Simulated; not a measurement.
**Te₂Mo: a line through an energy map**

One line of a two-coordinate grid on Te₂Mo (P-6m2, No. 187; 9 atoms in the cell): amplitude of mode 15 (114 cm⁻¹) is varied, at amplitude of mode 10 (114 cm⁻¹) = −0.223 Å.

Computed with an electronic-structure code (DFT PBE, scalar-relativistic, plane waves, PAW, unless a step's input says otherwise).

1 further run of the same task is left out (it didn't finish).

**1. Starting point**

It takes space group P-6m2 (No. 187, hexagonal). The conventional cell has a = 3.556 Å, b = 3.556 Å, c = 32.153 Å, α = 90.00°, β = 90.00°, γ = 120.00°. Around Te (site symmetry 3m) lie 3 Mo at 2.74 Å. Mo (site symmetry 3m) is surrounded by 6 Te at 2.74 Å. Around Mo (site symmetry -6m2) lie 6 Te at 2.74 Å.

Structure file:

```
Te Mo
1.0
     3.55615    0.00000    0.00000
    -1.77808    3.07972    0.00000
     0.00000    0.00000   32.15288
Te Mo
6 3
Direct
  0.00000 0.00000 0.94376
  0.33333 0.66667 0.70550
  0.33333 0.66667 0.18205
  0.33333 0.66667 0.81795
  0.33333 0.66667 0.29450
  0.00000 0.00000 0.05624
  0.00000 0.00000 0.76171
  0.00000 0.00000 0.23829
  0.33333 0.66667 0.00000
```

It goes back to an entry of the Materials Project, which need not be the stable form.

It is the result of an earlier relaxation at this level (volume 39.13 Å³/atom; gap on the mesh: 1.05 eV).

**2. What is varied**

The energy is mapped over two normal modes frozen in (zone-centre modes of the cell shown).

The axes are (1) amplitude of mode 10 (114 cm⁻¹), largest displacement: 7 values from −0.334 Å; (2) amplitude of mode 15 (114 cm⁻¹), largest displacement: 7 values from −0.334 Å.

Nothing else is relaxed (the cell and all other modes fixed). Energies count from the relaxed high-symmetry cell. Points are written as (first, second).

The modes come from a phonon run on the reference cell, made beforehand.

The patterns, per unit of each coordinate (Å):

```csv
atom,x1,y1,z1,x2,y2,z2
Te1,0.005,0.000,0.000,0.000,0.017,0.000
Te2,0.995,0.000,0.000,0.000,0.000,0.000
Te3,0.000,0.000,0.000,0.000,1.000,0.000
Te4,-1.000,0.000,0.000,0.000,0.000,0.000
Te5,0.000,0.000,0.000,0.000,-0.995,0.000
Te6,-0.001,0.000,0.000,0.000,-0.021,0.000
Mo7,0.001,0.000,0.000,0.000,0.000,0.000
Mo8,0.000,0.000,0.000,0.000,-0.001,0.000
Mo9,0.001,0.000,0.000,0.000,-0.001,0.000
```

**3. Point (−0.223 Å, −0.334 Å)**

Contents of input.yaml:

```yaml
crystal:
  lattice:
    - [3.556151616, 0.0, 0.0]
    - [-1.778075808, 3.0797176391, 0.0]
    - [0.0, 0.0, 32.152875949]
  atoms:
    - { symbol: Te, position: [-0.0012178195, -0.0018663119, 0.9437597132] }
    - { symbol: Te, position: [0.2710443723, 0.6666747549, 0.7054970517] }
    - { symbol: Te, position: [0.2791077718, 0.5582151659, 0.182047014] }
    - { symbol: Te, position: [0.3959558395, 0.6666639258, 0.817952986] }
    - { symbol: Te, position: [0.3872697487, 0.7745393678, 0.2945029483] }
    - { symbol: Te, position: [0.0011895734, 0.0022311371, 0.0562402868] }
    - { symbol: Mo, position: [-8.45547e-05, 1.7732e-06, 0.7617063089] }
    - { symbol: Mo, position: [7.31222e-05, 0.0001458879, 0.2382936911] }
    - { symbol: Mo, position: [0.333323285, 0.6667964502, 0.0] }
basis:
  ecutwfc: 420
kpoints:
  mp_grid: { grid: [9, 9, 1] }
hamiltonian:
  xc: pbe
  pseudopotentials: { kind: paw, paw: { folder: soft_1 } }
scf:
  occupations: { method: gaussian, width: 0.05 }
output:
  forces: true
  stress: true
  eigenvalues: true
  write_density: true
  write_potential: true
  elf: true
  volumetric_format: npy
```

Run with:

```console
$ dft run input.yaml --threads 4 --pin off --max-ram 8192MiB --backend cpu --events-out ev --progress --plain --runs-dir out
```

Log:

```text
Warning: RAYON_NUM_THREADS=4 ignored (pool sized by the plan → 4); use --threads N
Engine: dft, aarch64-unknown-linux-gnu
Pseudopotentials: kind: paw
Pseudopotential: Te, paw, valence charge 16, recommended cutoff 420 eV (normal), <dir>
Pseudopotential: Mo, paw, valence charge 14, recommended cutoff 420 eV (normal), <dir>
Functional definition: PBE
  parameter kappa = 0.804
  parameter beta = 0.06672455060314922
  exchange = pbe_x(kappa = kappa, mu = beta*pi^2/3)
  correlation = pbe_c(beta = beta)
Crystal: 9 atoms, lattice volume = 352.136 Å³
Basis set: ecut = 420 eV, 6797 PW (Γ), exchange–correlation on 48×48×432 points (8 copies of the dense FFT grid, shifted against one another)
Bands: 83, of which v1, the nominal top of the filled ones, is band 69 counted from 1 (68 counted from 0)
Symmetry: 1 space group operations
Space group: P1 (ITA 1), of the structure as read, at distance tolerance 7.1e-5 Å
k-points: 41 of 81 (time reversal used)
Non-local potential: Te, projectors of the file, l = 0: 2, l = 1: 2, l = 2: 2, l = 3: 1
Non-local potential: Mo, projectors of the file, l = 0: 3, l = 1: 2, l = 2: 2, l = 3: 1
PAW form: soft (Blöchl's): semilocal exchange-correlation on the pseudo side does not see the compensation charge
PAW one-centre angular grid: Te, 590 points (default); XC on 64 Gauss nodes
PAW one-centre angular grid: Mo, 590 points (default); XC on 64 Gauss nodes
Initial density: superposition of atomic densities (neutral atoms: chi_scale 0, normalization atom)
Initial wavefunctions: pseudopotential atomic-orbital guess
Functional: x = pbe(κ = 0.804, μ = 0.2195149727645171), c = pbe(β = 0.06672455060314922)
SCF iter   1: F=—  HF=-56751.824455 eV  |F-HF|=—  |Δ(HF+E_count)|=         —  Δρ=4.01e-2  dr2=7.67e0  ethr=3.10e-3  ⟨swp⟩=9.9  Hψ=14881  notcnv=0  defer=1
preconditioner: auto → Resta (q_TF=auto, 2.334 Å⁻¹)  ε∞=4.9  [insulator: Δε(μ)=0.975 eV  Ē_g=7.372 eV  σ=0.050 eV  W_gap=1.00  n_scr=88 (ndim 8)  ℏωp=14.5 eV  f_vac=0.317  D(μ)=0.00/eV (n_scr^D=0)  ε∞_Penn≈4.9  vacuum switching on, ρ_ref=3.9e-3 e/Å³]
SCF iter   2: F=—  HF=-56750.533763 eV  |F-HF|=—  |Δ(HF+E_count)|=    1.29e0  Δρ=1.82e-2  dr2=4.72e0  ethr=3.10e-3  ⟨swp⟩=3.0  Hψ=6035  notcnv=0  defer=261
SCF iter   3: F=—  HF=-56750.070096 eV  |F-HF|=—  |Δ(HF+E_count)|=   4.64e-1  Δρ=1.24e-2  dr2=6.49e-1  ethr=3.10e-3  ⟨swp⟩=2.3  Hψ=4197  notcnv=0  defer=261
SCF iter   4: F=—  HF=-56749.928762 eV  |F-HF|=—  |Δ(HF+E_count)|=   1.41e-1  Δρ=3.50e-3  dr2=6.41e-2  ethr=4.70e-4  ⟨swp⟩=2.0  Hψ=4993  notcnv=0  defer=261
SCF iter   5: F=—  HF=-56749.921473 eV  |F-HF|=—  |Δ(HF+E_count)|=   7.29e-3  Δρ=1.75e-3  dr2=3.16e-2  ethr=4.64e-5  ⟨swp⟩=2.1  Hψ=4410  notcnv=0  defer=261
SCF iter   6: F=—  HF=-56749.918590 eV  |F-HF|=—  |Δ(HF+E_count)|=   2.88e-3  Δρ=5.33e-4  dr2=2.06e-3  ethr=2.29e-5  ⟨swp⟩=2.0  Hψ=4097  notcnv=0  defer=261
SCF iter   7: F=—  HF=-56749.919165 eV  |F-HF|=—  |Δ(HF+E_count)|=   5.76e-4  Δρ=2.34e-4  dr2=5.10e-4  ethr=1.49e-6  ⟨swp⟩=3.0  Hψ=4469  notcnv=0  defer=261
SCF iter   8: F=—  HF=-56749.919251 eV  |F-HF|=—  |Δ(HF+E_count)|=   8.51e-5  Δρ=9.91e-5  dr2=3.15e-4  ethr=3.70e-7  ⟨swp⟩=2.0  Hψ=3984  notcnv=0  defer=261
SCF iter   9: F=—  HF=-56749.919241 eV  |F-HF|=—  |Δ(HF+E_count)|=   9.17e-6  Δρ=3.89e-5  dr2=8.70e-6  ethr=2.28e-7  ⟨swp⟩=2.0  Hψ=3816  notcnv=0  defer=261
SCF iter  10: F=—  HF=-56749.919437 eV  |F-HF|=—  |Δ(HF+E_count)|=   1.95e-4  Δρ=1.45e-5  dr2=3.88e-6  ethr=6.30e-9  ⟨swp⟩=2.2  Hψ=4562  notcnv=0  defer=261
SCF iter  11: F=—  HF=-56749.919437 eV  |F-HF|=—  |Δ(HF+E_count)|=   3.27e-7  Δρ=7.27e-6  dr2=7.26e-7  ethr=2.81e-9  ⟨swp⟩=2.0  Hψ=3938  notcnv=0  defer=261
SCF iter  12: F=—  HF=-56749.919437 eV  |F-HF|=—  |Δ(HF+E_count)|=   1.01e-7  Δρ=3.67e-6  dr2=1.25e-7  ethr=5.26e-10  ⟨swp⟩=2.0  Hψ=4080  notcnv=0  defer=261
SCF iter  13: F=-56749.919437 eV  HF=-56749.919437 eV  |F-HF|=7.39e-8  |Δ(HF+E_count)|=   2.62e-8  Δρ=2.91e-6  dr2=9.00e-8  ethr=7.25e-11  ⟨swp⟩=19.7  Hψ=26734  notcnv=0
SCF 1 converged in 13 iterations: F = -56749.919437 eV  dr2 = 9.00e-8
WARN: The output density's exchange-correlation potential varies sharply where the density is thin. Do not read a vacuum level from v_tot or v_xc, or from such a field of the output density. On a cell that repeats whose density bears no net charge and no dipole along the vacuum's axis use v_es (v_loc + v_h of the components); under efield.dipole_correction with no amplitude use v_es + v_field, which holds any external_charges[].barrier, or the levels of the report's work_function block, which leave it out; under a non-zero efield.amplitude the vacuum is tilted and has no level; on a cell that repeats and bears such a dipole with no correction it is tilted too, and efield.dipole_correction with no amplitude gives each side of its ramp a level where efield: is served; in a cell that repeats whose density bears a net charge (total_charge, or a fill off its count) it is curved and has none; of a slab under crystal.periodic whose density bears no net charge use v_es, which has a level on each side, short of where the two are joined; of another it falls or rises all the way out and has none; of a slab beside external_charges read slab_vacuum_level instead, which it has where they leave it neutral. The grid or the basis barely resolves most such structure, and the values can differ between equally converged runs; as a rule a tighter scf.convergence.dr2_threshold does not remove it. Where the density itself ripples (under the LDA too) a higher basis.ecutwfc lessens it. The files hold the spikes' plane waves up to the density's cutoff. Files: v_tot_of_output_density and the like, and their columns of v_z.tsv (output.write_potential); v_xc_of_output_density and the like, and their columns of v_comp_z.tsv (output.write_potential_components). Measured: with its Gaussian average of σ = 0.25 Å subtracted twice, the exchange-correlation potential is over 0.1 eV at 540 of the grid points where the equally averaged density (valence and model cores) is under 1e-3 e/Å³, and 0.758 eV at the most among them, at an averaged density of 1.3e-7 e/Å³. See output.write_potential in the manual, Limitations
SCF converged after 13 iterations
Free energy (F): -56749.919437 eV
Harris-Foulkes:  -56749.919437 eV  (|F-HF|=7.39e-8)
Internal energy: -56749.919437 eV  (E = F + TS)
E sigma→0 (E₀):  -56749.919437 eV
Fermi energy:    6.644593 eV
--- Per-component energies (eV) ---
  E_band       = -2570.399323
  E_kinetic    = 2301.078556
  E_local      = -94234.316669  (includes V_loc(G=0)·N_el)
  E_nonlocal   = 847.906012
  E_hartree    = 46323.072141
  E_xc         = -1261.479690
  E_vxc        = -1268.243730  (∫ρ·V_xc dr)
  E_paw        = -37668.360429  (= ΣΔE_a)
  E_vpaw       = -2862.965225  (= ΣTr[D̂ρ^β])
  E_aug_tail   = 0.000679  (compensation charges beyond the density's cutoff)
  E_ewald      = 26942.179963
  E_smearing   = -0.000000  (= −TS)
  E_closure    = -0.000000  (closes the sum)
  Σ components = -56749.919437   (vs F -56749.919437, Δ=0.00e0)
--- Forces (eV/Å), atoms counted from 1 ---
  atom   1  Te     0.00813684     0.03793593     0.00047609
  atom   2  Te     1.34270479    -0.23893092    -0.38172222
  atom   3  Te    -0.00000193     2.54899358    -1.06233176
  atom   4  Te    -1.35096641    -0.24217686     0.38539002
  atom   5  Te     0.00000444    -1.45584978     0.66883083
  atom   6  Te    -0.00346548    -0.04541526    -0.00173530
  atom   7  Mo     0.00245257     0.48074498    -0.00460139
  atom   8  Mo    -0.00000270    -1.08385745     0.39586808
  atom   9  Mo     0.00113816    -0.00145137    -0.00018683
  max |Σ_I F_I| component: 1.25e-5 eV/Å
--- Stress (GPa, compression-positive) ---
        0.504694       0.002667      -2.205017
        0.002667       0.521517      -3.332307
       -2.205017      -3.332307       2.064534
  P = ⅓ Tr σ = 1.0302 GPa (10.302 kbar)
--- Band table (eV; the first three rows and the last of 41) ---
  k-point 0: bands = ["-54.6027", "-54.5918", "-54.5755", "-30.4799", "-30.4637", "-30.4560", "-30.4487", "-30.4456", "-30.4377", "-30.4294", "-30.4275", "-30.4193", "-30.4192", "-30.4181", "-30.4090", "-30.4089", "-30.3896", "-30.3838", "-30.3801", "-30.3777", "-30.3712", "-30.3687", "-30.3616", "-30.3560", "-30.3523", "-30.3521", "-30.3483", "-30.3418", "-30.3418", "-30.3417", "-30.3338", "-30.3290", "-30.3204", "-28.7415", "-28.7373", "-28.7284", "-28.6165", "-28.6161", "-28.6121", "-28.6038", "-28.6033", "-28.5841", "-6.4916", "-6.4652", "-6.4204", "-5.5841", "-5.5373", "-5.4725", "0.9557", "1.1617", "1.3678", "3.6844", "3.9545", "4.3565", "4.3958", "4.4224", "4.4529", "4.4540", "4.7777", "4.8470", "5.0514", "5.1952", "5.2038", "5.2183", "5.2194", "5.2646", "5.6404", "5.8892", "5.9924", "8.7471", "8.8963", "8.9355", "8.9787", "9.1216", "9.1224", "9.3751", "9.3895", "9.4449", "9.4719", "9.5119", "9.6394", "10.3182", "10.5528"]
  k-point 1: bands = ["-54.6018", "-54.5909", "-54.5746", "-30.4803", "-30.4612", "-30.4563", "-30.4466", "-30.4435", "-30.4369", "-30.4289", "-30.4270", "-30.4197", "-30.4180", "-30.4167", "-30.4106", "-30.4068", "-30.3911", "-30.3849", "-30.3798", "-30.3797", "-30.3712", "-30.3675", "-30.3623", "-30.3573", "-30.3531", "-30.3527", "-30.3477", "-30.3448", "-30.3419", "-30.3409", "-30.3327", "-30.3281", "-30.3192", "-28.7342", "-28.7298", "-28.7217", "-28.6311", "-28.6188", "-28.6183", "-28.6181", "-28.6149", "-28.5868", "-6.3269", "-6.3006", "-6.2560", "-5.4677", "-5.4232", "-5.3598", "1.1383", "1.3420", "1.5463", "3.5090", "3.7758", "4.0439", "4.0858", "4.1755", "4.4121", "4.4661", "4.5878", "4.7470", "4.8750", "5.0051", "5.0155", "5.0784", "5.2496", "5.4907", "5.6180", "5.8683", "5.9617", "8.1752", "8.3588", "8.5415", "8.5760", "8.6503", "8.7255", "8.8193", "9.0469", "9.1489", "9.1764", "9.2673", "9.5933", "10.5369", "10.7771"]
  k-point 2: bands = ["-54.5995", "-54.5886", "-54.5723", "-30.4823", "-30.4568", "-30.4549", "-30.4412", "-30.4393", "-30.4348", "-30.4310", "-30.4231", "-30.4222", "-30.4155", "-30.4150", "-30.4104", "-30.4013", "-30.3946", "-30.3876", "-30.3857", "-30.3790", "-30.3703", "-30.3649", "-30.3641", "-30.3596", "-30.3555", "-30.3537", "-30.3517", "-30.3460", "-30.3425", "-30.3389", "-30.3299", "-30.3259", "-30.3162", "-28.7160", "-28.7111", "-28.7051", "-28.6681", "-28.6561", "-28.6536", "-28.6256", "-28.6220", "-28.5937", "-5.8618", "-5.8365", "-5.7932", "-5.1416", "-5.1037", "-5.0448", "1.6039", "1.7906", "1.9788", "2.9852", "3.1281", "3.1724", "3.2711", "3.4454", "3.5509", "4.2857", "4.4339", "4.5432", "4.6829", "4.8497", "4.9508", "5.0729", "5.1352", "5.2919", "5.4197", "5.5279", "5.7009", "7.4760", "7.6271", "7.7927", "7.9046", "8.1882", "8.2068", "8.3826", "8.5366", "8.6993", "9.3340", "9.5007", "9.6739", "11.0650", "11.2830"]
  k-point 40: bands = ["-54.5956", "-54.5846", "-54.5684", "-30.4772", "-30.4565", "-30.4529", "-30.4496", "-30.4415", "-30.4302", "-30.4292", "-30.4238", "-30.4201", "-30.4134", "-30.4087", "-30.4005", "-30.3941", "-30.3930", "-30.3908", "-30.3856", "-30.3828", "-30.3749", "-30.3668", "-30.3625", "-30.3620", "-30.3602", "-30.3592", "-30.3520", "-30.3441", "-30.3409", "-30.3363", "-30.3254", "-30.3228", "-30.3110", "-28.7239", "-28.7188", "-28.7001", "-28.6852", "-28.6817", "-28.6690", "-28.6442", "-28.6321", "-28.6299", "-4.8050", "-4.7836", "-4.7553", "-4.4398", "-4.4087", "-4.3614", "1.3060", "1.3439", "1.3741", "1.9877", "1.9920", "2.0360", "2.6551", "2.7790", "2.8946", "3.5719", "3.5952", "3.6539", "4.3306", "4.4162", "4.5815", "4.6725", "4.7169", "4.8642", "5.7068", "5.7771", "5.9561", "7.3563", "7.4514", "7.5611", "7.6629", "7.7001", "7.7609", "8.4976", "8.6306", "8.8356", "9.2532", "9.4622", "9.7479", "10.9560", "11.2088"]
```

Wall time 87 s (4 threads of Arm Neoverse N1, shared host); peak memory 1.3 GiB.

Density in a lattice plane of the grid's cell (edges 3.56 and 32.15 Å, at 0.000 of the third edge), which holds Te and Mo.

Ten even steps from ' ' (0.00 e/Å³) to '@' (15.92 e/Å³):
```
@@::      ::
            
            
            
--..      ..
            
            
            
            
            
            
            
            
      ..    
--..      ..
            
            
            
@@::      ::
            
```
Columns run along the first of these edges and rows up along the second, over one cell in 6 and 20 even steps from the bottom left corner. Atoms in the plane (fractional): Te at (1.00, 0.94), Te at (0.00, 0.06), Mo at (1.00, 0.76), Mo at (0.00, 0.24).

ELF in the same plane.

Values, 12 rows by 6 columns:
```
0.54 0.66 0.60 0.08 0.60 0.66
0.10 0.15 0.54 0.61 0.61 0.40
0.64 0.63 0.21 0.38 0.17 0.64
0.02 0.18 0.62 0.68 0.35 0.04
0.00 0.00 0.00 0.00 0.00 0.00
0.00 0.00 0.00 0.00 0.00 0.00
0.00 0.00 0.00 0.00 0.00 0.00
0.02 0.23 0.74 0.81 0.74 0.23
0.64 0.62 0.24 0.45 0.24 0.62
0.13 0.14 0.32 0.50 0.32 0.13
0.54 0.66 0.60 0.08 0.60 0.66
0.19 0.20 0.17 0.28 0.17 0.20
```
Columns run along the first of these edges and rows up along the second, over one cell in 6 and 12 even steps from the bottom left corner. Atoms in the plane (fractional): Te at (1.00, 0.94), Te at (0.00, 0.06), Mo at (1.00, 0.76), Mo at (0.00, 0.24).

Both are smooth fields of the valence electrons: close to the nuclei they are not physical.

Maxima of ELF outside the ion cores: 0.87 beside Te, off the lines to its neighbours, 1.5 Å from Te; 0.65 on the Te–Mo line, 1.2 Å from Te.

Energy on the map's scale: 0.97 eV.

**4. Grid point (−0.223 Å, −0.223 Å)**

Contents of input.yaml:

```yaml
crystal:
  lattice:
    - [3.556151616, 0.0, 0.0]
    - [-1.778075808, 3.0797176391, 0.0]
    - [0.0, 0.0, 32.152875949]
  atoms:
    - { symbol: Te, position: [-0.0009068607, -0.0012443942, 0.9437597132] }
    - { symbol: Te, position: [0.2710430246, 0.6666720596, 0.7054970517] }
    - { symbol: Te, position: [0.2971776101, 0.5943548426, 0.182047014] }
    - { symbol: Te, position: [0.3959562962, 0.6666648391, 0.817952986] }
    - { symbol: Te, position: [0.369296348, 0.7385925665, 0.2945029483] }
    - { symbol: Te, position: [0.0008178285, 0.0014876474, 0.0562402868] }
    - { symbol: Mo, position: [-8.48502e-05, 1.1823e-06, 0.7617063089] }
    - { symbol: Mo, position: [4.88149e-05, 9.72732e-05, 0.2382936911] }
    - { symbol: Mo, position: [0.3333016609, 0.666753202, 0.0] }
basis:
  ecutwfc: 420
kpoints:
  mp_grid: { grid: [9, 9, 1] }
hamiltonian:
  xc: pbe
  pseudopotentials: { kind: paw, paw: { folder: soft_1 } }
scf:
  occupations: { method: gaussian, width: 0.05 }
output:
  forces: true
  stress: true
  eigenvalues: true
```

Run with:

```console
$ dft run input.yaml --threads 4 --pin off --max-ram 8192MiB --backend cpu --events-out ev --progress --plain --runs-dir out
```

Log, cut to the lines that bear on the results:

```text
[...]
SCF converged after 12 iterations
Free energy (F): -56750.292374 eV
[...]
E sigma→0 (E₀):  -56750.292374 eV
Fermi energy:    6.640913 eV
[...]
--- Forces (eV/Å), atoms counted from 1 ---
  atom   1  Te     0.00811951     0.02540447     0.00061485
  atom   2  Te     1.34268459    -0.23889177    -0.38164682
  atom   3  Te    -0.00000242     1.59410011    -0.44325454
  atom   4  Te    -1.35096444    -0.24217608     0.38539595
  atom   5  Te     0.00000394    -1.10354117     0.32517722
  atom   6  Te    -0.00347509    -0.03016920    -0.00075076
  atom   7  Mo     0.00247536     0.48075192    -0.00467699
  atom   8  Mo    -0.00000182    -0.48445186     0.11913193
[...]
--- Stress (GPa, compression-positive) ---
        0.312483       0.002672      -2.205022
        0.002672       0.325959      -2.245289
       -2.205022      -2.245289       1.268528
  P = ⅓ Tr σ = 0.6357 GPa (6.357 kbar)
--- Band table (eV; the first three rows and the last of 41) ---
[...]
```

Run time: 58 s. Hardware: 4 threads of Arm Neoverse N1, shared host; peak memory 1.3 GiB.

Energy on the map's scale: 0.60 eV.

**5. Point (−0.223 Å, −0.111 Å)**

Contents of input.yaml:

```yaml
crystal:
  lattice:
    - [3.556151616, 0.0, 0.0]
    - [-1.778075808, 3.0797176391, 0.0]
    - [0.0, 0.0, 32.152875949]
  atoms:
    - { symbol: Te, position: [-0.0005956225, -0.0006219177, 0.9437597132] }
    - { symbol: Te, position: [0.2710416758, 0.6666693619, 0.7054970517] }
    - { symbol: Te, position: [0.3152636838, 0.6305269899, 0.182047014] }
    - { symbol: Te, position: [0.3959567533, 0.6666657533, 0.817952986] }
    - { symbol: Te, position: [0.3513067988, 0.702613468, 0.2945029483] }
    - { symbol: Te, position: [0.0004457497, 0.0007434897, 0.0562402868] }
    - { symbol: Mo, position: [-8.51459e-05, 5.909e-07, 0.7617063089] }
    - { symbol: Mo, position: [2.44856e-05, 4.86148e-05, 0.2382936911] }
    - { symbol: Mo, position: [0.3332800173, 0.6667099149, 0.0] }
basis:
  ecutwfc: 420
kpoints:
  mp_grid: { grid: [9, 9, 1] }
hamiltonian:
  xc: pbe
  pseudopotentials: { kind: paw, paw: { folder: soft_1 } }
scf:
  occupations: { method: gaussian, width: 0.05 }
output:
  forces: true
  stress: true
  eigenvalues: true
```

Run with:

```console
$ dft run input.yaml --threads 4 --pin off --max-ram 8192MiB --backend cpu --events-out ev --progress --plain --runs-dir out
```

Log, cut to the lines that bear on the results:

```text
[...]
SCF converged after 13 iterations
Free energy (F): -56750.517913 eV
[...]
E sigma→0 (E₀):  -56750.517913 eV
Fermi energy:    6.637675 eV
[...]
--- Forces (eV/Å), atoms counted from 1 ---
  atom   1  Te     0.00810223     0.01279651     0.00072946
  atom   2  Te     1.34265942    -0.23885233    -0.38161998
  atom   3  Te    -0.00000269     0.73984336    -0.10344309
  atom   4  Te    -1.35096391    -0.24217537     0.38533180
  atom   5  Te     0.00000361    -0.61495593     0.08816271
  atom   6  Te    -0.00348495    -0.01503240    -0.00027807
  atom   7  Mo     0.00251030     0.48075838    -0.00465400
  atom   8  Mo    -0.00000126    -0.12188357     0.01557103
[...]
--- Stress (GPa, compression-positive) ---
        0.193103       0.002675      -2.205022
        0.002675       0.205468      -1.128814
       -2.205022      -1.128814       0.791574
  P = ⅓ Tr σ = 0.3967 GPa (3.967 kbar)
--- Band table (eV; the first three rows and the last of 41) ---
[...]
```

Wall time 60 s (4 threads of Arm Neoverse N1, shared host); peak memory 1.3 GiB.

That is 0.38 eV from the zero.

(Continued in part 2 of 2.)
